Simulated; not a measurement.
# Ionising ytterbium step by step, Yb to Yb⁷⁺

How much does each further electron of ytterbium cost? Each ion is computed in its NIST ground configuration. Each value is a difference of total energies (Δ-SCF).

The numbers are computed with a radial shooting solver on a logarithmic mesh, Libxc functionals (Dirac Kohn-Sham, PBE, spin-unpolarised, spherical densities, finite nucleus; open shells fill j = l - 1/2 first), except any that are marked as measured or tabulated.

**1. The system**

| Quantity | Value |
| --- | --- |
| element | ytterbium (Z = 70) |
| charges | 0 to 7 |
| first configuration | [Xe] 4f14 6s2 |
| last configuration | [Kr] 4d10 4f12 5s2 5p3 |

**2. Yb, [Xe] 4f14 6s2**

Input:

```text
Z 70
configuration [Xe] 4f14 6s2
relativity Dirac
functional pbe,pbe
spin unpolarised
j_filling energy
nucleus finite rms 5.3108 fm
c 137.035999084
```

**3. Yb⁺, [Xe] 4f14 6s1**

Settings, as their differences from step 2:

```diff
@@ -1,3 +1,3 @@
 Z 70
-configuration [Xe] 4f14 6s2
+configuration [Xe] 4f14 6s1
 relativity Dirac
```

**4. Yb²⁺, [Xe] 4f14**

Settings, as their differences from step 3:

```diff
@@ -1,3 +1,3 @@
 Z 70
-configuration [Xe] 4f14 6s1
+configuration [Xe] 4f14 6s0 5d0
 relativity Dirac
```

**5. Yb³⁺, [Xe] 4f13**

Settings, as their differences from step 4:

```diff
@@ -1,3 +1,3 @@
 Z 70
-configuration [Xe] 4f14 6s0 5d0
+configuration [Xe] 4f13
 relativity Dirac
```

**6. Yb⁴⁺, [Xe] 4f12**

Settings, as their differences from step 5:

```diff
@@ -1,3 +1,3 @@
 Z 70
-configuration [Xe] 4f13
+configuration [Xe] 4f12
 relativity Dirac
```

**7. Yb⁵⁺, [Kr] 4d10 4f12 5s2 5p5**

Settings, as their differences from step 6:

```diff
@@ -1,3 +1,3 @@
 Z 70
-configuration [Xe] 4f12
+configuration [Kr] 4d10 4f12 5s2 5p5 6s0 5d0
 relativity Dirac
```

**8. Yb⁶⁺, [Kr] 4d10 4f12 5s2 5p4**

Settings, as their differences from step 7:

```diff
@@ -1,3 +1,3 @@
 Z 70
-configuration [Kr] 4d10 4f12 5s2 5p5 6s0 5d0
+configuration [Kr] 4d10 4f12 5s2 5p4
 relativity Dirac
```

**9. Yb⁷⁺, [Kr] 4d10 4f12 5s2 5p3**

Settings, as their differences from step 8:

```diff
@@ -1,3 +1,3 @@
 Z 70
-configuration [Kr] 4d10 4f12 5s2 5p4
+configuration [Kr] 4d10 4f12 5s2 5p3 6s0 5d0
 relativity Dirac
```

Before running it: what results should come out? Wanted: for each run, species; configuration; Δ-SCF; −ε(HOMO); NIST; error.

**Answer**, as computed:

| species | configuration | Δ-SCF (eV) | −ε(HOMO) (eV) | NIST (eV) | error (%) |
| --- | --- | --- | --- | --- | --- |
| Yb | [Xe] 4f14 6s2 | 6.537 | 2.446 | 6.254 (exp.) | +4.5 |
| Yb⁺ | [Xe] 4f14 6s1 | 12.246 | 9.157 | 12.179 (exp.) | +0.5 |
| Yb²⁺ | [Xe] 4f14 | 25.893 | 17.033 | 25.05 (semi-emp.) | +3.4 |
| Yb³⁺ | [Xe] 4f13 | 45.611 | 35.287 | 43.61 (semi-emp.) | +4.6 |
| Yb⁴⁺ | [Xe] 4f12 | 79.239 | 56.350 | 65.6 (semi-emp.) | +20.8 |
| Yb⁵⁺ | [Kr] 4d10 4f12 5s2 5p5 | 95.170 | 73.705 | 99 (theory) | -3.9 |
| Yb⁶⁺ | [Kr] 4d10 4f12 5s2 5p4 | 111.61 | 91.824 | 117 (theory) | -4.6 |

What this shows: Reference values: NIST Atomic Spectra Database (exp. measured, semi-emp. semi-empirical, theory a theoretical value adopted there). The steepest step, after dividing by the final charge, comes at Yb²⁺ in [Xe] 4f14, where the value goes from 12.246 to 25.893 eV. The Δ-SCF values miss the measured or semi-empirical entries by +6.8 % in the signed mean; the largest miss is +20.8 % (Yb⁴⁺). Minus the highest eigenvalue gives 37 to 82 % of the Δ-SCF value along the ladder. Spin polarisation and multiplet splitting are left out, so open shells lie too high by an amount that depends on their filling.

**Sources of the measured values.**

NIST Atomic Spectra Database reports: ionisation energy of Yb 6.25416 eV; ionisation energy of Yb⁺ 12.1792 eV.

Time and hardware: 8 timed runs behind this took 0.19 to 5.5 s of wall time each (median 0.21 s), on one thread (processor not recorded).
